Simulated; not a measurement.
# Bi2Pd: relaxation and properties

The task, for Bi2Pd: find the equilibrium cell, compute bands, density of states and charges and compare with the cell as listed.

Method: DFT PBE, scalar-relativistic, plane waves, PAW.

1 further run of the same task is left out (it didn't finish).

## Step 1: Starting point

Symmetry: C2/m, No. 12, monoclinic system. The conventional cell has a = 12.740 Å, b = 4.250 Å, c = 5.665 Å, α = 90.00°, β = 102.58°, γ = 90.00°. Bi (site symmetry m) has 4 Pd at 2.77 to 3.15 Å as nearest neighbours. Around Bi (site symmetry m) lie 3 Pd at 2.84 to 2.95 Å. Pd (site symmetry m) is surrounded by 7 Bi at 2.77 to 3.15 Å and 2 Pd at 2.92 Å.

Structure file:

```
Bi Pd
1.0
     6.37000   -2.12500    0.00000
     6.37000    2.12500    0.00000
    -1.23385    0.00000    5.52900
Bi Pd
4 2
Direct
  0.15600 0.15600 0.32100
  0.84400 0.84400 0.67900
  0.57600 0.57600 0.79600
  0.42400 0.42400 0.20400
  0.22600 0.22600 0.82000
  0.77400 0.77400 0.18000
```

Source of the structure: the Crystallography Open Database.

## Step 2: Probe: one point at the start

input.yaml

```yaml
crystal:
  lattice:
    - [6.37, -2.125, 0.0]
    - [6.37, 2.125, 0.0]
    - [-1.23385, 0.0, 5.529]
  atoms:
    - { symbol: Bi, position: [0.156, 0.156, 0.321] }
    - { symbol: Bi, position: [0.844, 0.844, 0.679] }
    - { symbol: Bi, position: [0.576, 0.576, 0.796] }
    - { symbol: Bi, position: [0.424, 0.424, 0.204] }
    - { symbol: Pd, position: [0.226, 0.226, 0.82] }
    - { symbol: Pd, position: [0.774, 0.774, 0.18] }
basis:
  ecutwfc: 420
kpoints:
  mp_grid: { grid: [4, 4, 4] }
hamiltonian:
  xc: pbe
scf:
  occupations: { method: gaussian, width: 0.1 }
output:
  forces: true
  stress: true
  eigenvalues: true
```

Started as:

```
dft run input.yaml --threads 1 --pin off --max-ram 2560MiB --backend cpu --events-out ev --progress --plain --runs-dir out
```

Standard output (excerpt; [...] marks lines left out):

```text
Warning: RAYON_NUM_THREADS=1 ignored (pool sized by the plan → 1); use --threads N
[...]
Pseudopotentials: kind: paw
Pseudopotential: Bi, paw, valence charge 15, recommended cutoff 420 eV (normal), Bi.paw
Pseudopotential: Pd, paw, valence charge 18, recommended cutoff 420 eV (normal), Pd.paw
Functional definition: PBE
[...]
Crystal: 6 atoms, lattice volume = 149.684 Å³
Basis set: ecut = 420 eV, 2919 PW (Γ), exchange–correlation on 90×90×80 points (8 copies of the dense FFT grid, shifted against one another)
Bands: 58, of which v1, the nominal top of the filled ones, is band 48 counted from 1 (47 counted from 0)
Symmetry: 4 space group operations
Space group: C2/m (ITA 12), of the structure as read, at distance tolerance 5.3e-5 Å
[...]
SCF converged after 7 iterations
Free energy (F): -63533.242582 eV
[...]
E sigma→0 (E₀):  -63533.237865 eV
Entropy (-TS):   -0.009433 eV (-1.572 meV/atom)
Fermi energy:    13.872750 eV
[...]
--- Forces (eV/Å), atoms counted from 1 ---
  atom   1  Bi    -0.26141817     0.00000000    -0.18794173
  atom   2  Bi     0.26141817     0.00000000     0.18794173
  atom   3  Bi    -0.38136613     0.00000000    -0.10844295
  atom   4  Bi     0.38136613     0.00000000     0.10844295
  atom   5  Pd    -0.11696329     0.00000000     0.39446507
  atom   6  Pd     0.11696329     0.00000000    -0.39446507
[...]
--- Stress (GPa, compression-positive) ---
        3.652758       0.000000      -0.057653
        0.000000       4.147434       0.000000
       -0.057654       0.000000       5.030264
  P = ⅓ Tr σ = 4.2768 GPa (42.768 kbar)
--- Band table (eV; the first three rows and the last of 24) ---
[...]
```

Wall time 8.6 s (1 thread of Arm Neoverse V2, shared host); peak memory 0.48 GiB.

From the probe: pressure 4.3 GPa, largest force 0.41 eV/Å, gap on this mesh none (metal). By this gap the next run takes a mesh of 10×10×6.

(Part 1 of 3 ends here.)
